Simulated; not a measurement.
# KI: a single-point run

Aim: the field gradients at the nuclei of KI, from a sound single-point run.

Computed with an electronic-structure code (Kohn-Sham DFT, with the functional, basis and potentials that each input names, unless a step's input says otherwise).

### Step 1. The structure to begin with

Symmetry: Fm-3m, No. 225, cubic system. Conventional cell: a = 7.085 Å, b = 7.085 Å, c = 7.085 Å, α = 90.00°, β = 90.00°, γ = 90.00°. K (site symmetry m-3m) is surrounded by 6 I at 3.54 Å. Around I (site symmetry m-3m) lie 6 K at 3.54 Å.

Coordinates:

```
CELL_PARAMETERS angstrom
0.00000 3.54244 3.54244
3.54244 0.00000 3.54244
3.54244 3.54244 0.00000
ATOMIC_POSITIONS crystal
K 0.00000 0.00000 0.00000
I 0.50000 0.50000 0.50000
```

### Step 2. Running it

input.yaml reads:

```yaml
crystal:
  lattice:
    - [0.0, 3.5424356157, 3.5424356157]
    - [3.5424356157, 0.0, 3.5424356157]
    - [3.5424356157, 3.5424356157, 0.0]
  atoms:
    - { symbol: K, position: [0.0, 0.0, 0.0] }
    - { symbol: I, position: [0.5, 0.5, 0.5] }
kpoints:
  mp_grid: { grid: [7, 7, 7] }
scf:
  occupations: { method: fermi_dirac, width: 0.02 }
hamiltonian:
  xc: pbe
  pseudopotentials: { kind: nc, accuracy: standard }
output:
  forces: true
  stress: true
  populations: true
  efg:
    quadrupole_moments_barn: { K: 0.0603, I: -0.68822 }
    contact_densities: true
magnetization:
  spin_polarized: true
```

The run is started by

```sh
dft run input.yaml --threads 1 --pin off --max-ram 2560MiB --backend cpu --events-out ev --progress --plain --runs-dir out
```

The program printed:

```text
Error: output.efg without hamiltonian.pseudopotentials.kind: paw|paw_fr|all_electron or hamiltonian.pseudopotentials.kind: all_electron — the all-electron EFG reconstruction needs the PAW one-centre densities; drop the efg request, or set kind: paw (paw_fr under spin-orbit coupling) (under a functional that reads the kinetic-energy density, kind: paw is refused in some combinations and carries risks of its own in the rest: see hamiltonian.xc for the refusals and hamiltonian.pseudopotentials.kind for the risks, both in the input reference; kind: paw is refused beside gw.static_remainder)
```

Run time: 0.01 s. Hardware: 1 thread of Arm Neoverse V1, shared host; peak memory 0.05 GiB.

### Step 3. Diagnosis

Nothing was computed: the input was turned down at the start. The line that matters: «output.efg without hamiltonian.pseudopotentials.kind: paw|paw_fr|all_electron or hamiltonian.pseudopotentials.kind: all_electron — the all-electron EFG reconstruction needs the PAW one-centre densities; drop the efg request ...»


The cure: leave the request out or change the method.

### Step 4. Outcome

| quantity | value |
| --- | --- |
| ending | refused |
| cause | not implemented for this set-up |

What this shows: No usable result came of this input.
